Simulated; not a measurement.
# Ba2Pb: a trial structure relaxed, part 2 of 2

Where does Ba2Pb go from the start given, structure listed in a database for this formula (Pnma, No. 62)?

DFT PBE, scalar-relativistic, plane waves, PAW. The steps go on from the part before.

**4. Changing settings: mp_grid.grid [1, 3, 1], occupations.method cold, occupations.width 0.15**

input.yaml

```yaml
crystal:
  lattice:
    - [8.8834363561, 0.0, 0.0]
    - [0.0, 5.7659762005, 0.0]
    - [0.0, 0.0, 10.7638747788]
  atoms:
    - { symbol: Ba, position: [0.0198615079, 0.25, 0.3202706736] }
    - { symbol: Ba, position: [0.9801384921, 0.75, 0.6797293264] }
    - { symbol: Ba, position: [0.5198615079, 0.25, 0.1797293264] }
    - { symbol: Ba, position: [0.4801384921, 0.75, 0.8202706736] }
    - { symbol: Ba, position: [0.3456122345, 0.75, 0.4206589533] }
    - { symbol: Ba, position: [0.6543877655, 0.25, 0.5793410467] }
    - { symbol: Ba, position: [0.8456122345, 0.75, 0.0793410467] }
    - { symbol: Ba, position: [0.1543877655, 0.25, 0.9206589533] }
    - { symbol: Pb, position: [0.2478287256, 0.25, 0.6018993234] }
    - { symbol: Pb, position: [0.7521712744, 0.75, 0.3981006766] }
    - { symbol: Pb, position: [0.7478287256, 0.25, 0.8981006766] }
    - { symbol: Pb, position: [0.2521712744, 0.75, 0.1018993234] }
basis:
  ecutwfc: 420
kpoints:
  mp_grid: { grid: [1, 3, 1] }
hamiltonian:
  xc: pbe
scf:
  occupations: { method: cold, width: 0.15 }
output:
  forces: true
  eigenvalues: true
  stress: true
```

Launch:

```
$ dft run input.yaml --threads 1 --pin off --max-ram 2560MiB --backend cpu --events-out ev --progress --plain --runs-dir out
```

Standard output (excerpt; [...] marks lines left out):

```text
Warning: RAYON_NUM_THREADS=1 ignored (pool sized by the plan → 1); use --threads N
[...]
Pseudopotentials: kind: paw
Pseudopotential: Ba, paw, valence charge 10, recommended cutoff 420 eV (normal), Ba.paw
Pseudopotential: Pb, paw, valence charge 14, recommended cutoff 420 eV (normal), Pb.paw
Functional definition: PBE
[...]
Crystal: 12 atoms, lattice volume = 551.344 Å³
Basis set: ecut = 420 eV, 10765 PW (Γ), exchange–correlation on 120×80×144 points (8 copies of the dense FFT grid, shifted against one another)
Bands: 82, of which v1, the nominal top of the filled ones, is band 68 counted from 1 (67 counted from 0)
Symmetry: 8 space group operations
Space group: Pnma (ITA 62), of the structure as read, at distance tolerance 8.2e-5 Å
k-points: 2 of 3
[...]
SCF iter   1: F=—  HF=-95227.425034 eV  |F-HF|=—  |Δ(HF+E_count)|=         —  Δρ=2.76e-3  dr2=1.04e-1  ethr=1.77e-3  ⟨swp⟩=11.5  Hψ=967  notcnv=0
[...]
Entropy (-TS):   0.026967 eV (2.247 meV/atom)
Fermi energy:    7.653150 eV
Step filling:    the computed levels leave a gap of 0.0183 eV = 0.1 smearing widths at the electron count; against every level under it full and every level over it empty, smearing changes F+E_penalty+E_count by -14.999 meV and its σ→0 estimate by -23.988 meV
[...]
--- Forces (eV/Å), atoms counted from 1 ---
  atom   1  Ba    -0.10956418    -0.00000000    -0.07215378
  atom   2  Ba     0.10956418     0.00000000     0.07215378
  atom   3  Ba    -0.10956418     0.00000000     0.07215378
  atom   4  Ba     0.10956418     0.00000000    -0.07215378
  atom   5  Ba     0.38541462     0.00000000     0.03875097
  atom   6  Ba    -0.38541462     0.00000000    -0.03875097
  atom   7  Ba     0.38541462     0.00000000    -0.03875097
  atom   8  Ba    -0.38541462     0.00000000     0.03875097
[...]
--- Stress (GPa, compression-positive) ---
        2.540112       0.000000       0.000000
        0.000000      -0.619673       0.000000
        0.000000       0.000000      -0.250418
  P = ⅓ Tr σ = 0.5567 GPa (5.567 kbar)
--- Band table (eV) ---
[...]
```

Run time: 14 s. Hardware: 1 thread of Arm Neoverse V1, shared host; peak memory 0.69 GiB.

| run | ending | energy change | pressure (GPa) | gap (eV) | force (eV/Å) | cycles | time |
| --- | --- | --- | --- | --- | --- | --- | --- |
| step 3 | converged | 0 | 0.0 | 0.02 | 0.01 | - | 10 min |
| variant | converged | +103.3 meV/atom (σ→0) | 0.6 | 0.00 | 0.39 | 7 | 14 s |

More than one kind of setting changed, and this run alone doesn't tell their shares apart. A gap read on a mesh depends on which points the mesh holds, and a coarse mesh shifts the density too. These settings are too coarse to quote as the system's properties.

**5. Results**

The summary covers parts 1 to 2. Changes of volume or cell count from the first structure of part 1.

Formation energies count from the elements, computed with the same settings in runs not shown here.

```
                          quantity                                                                       value
                              cell  a = 8.883 Å, b = 5.766 Å, c = 10.764 Å, α = 90.00°, β = 90.00°, γ = 90.00°
                       space group                                                               Pnma (No. 62)
                            volume                                                               45.95 Å³/atom
                   gap on the mesh                                                                     0.02 eV
formation energy from the elements                                                              -0.559 eV/atom
```

In words: The space group stayed Pnma, and from the first guess the volume went from 45.86 to 45.95 Å³/atom. With -0.56 eV/atom it lies under the elements, which doesn't yet make it stable against other compounds of them. Spin-orbit coupling is left out, which matters for the bands of Pb.

Counted by bands, a gap of 0.02 eV stays open on the mesh in 2 runs that read as metallic: the smearing reaches across it.
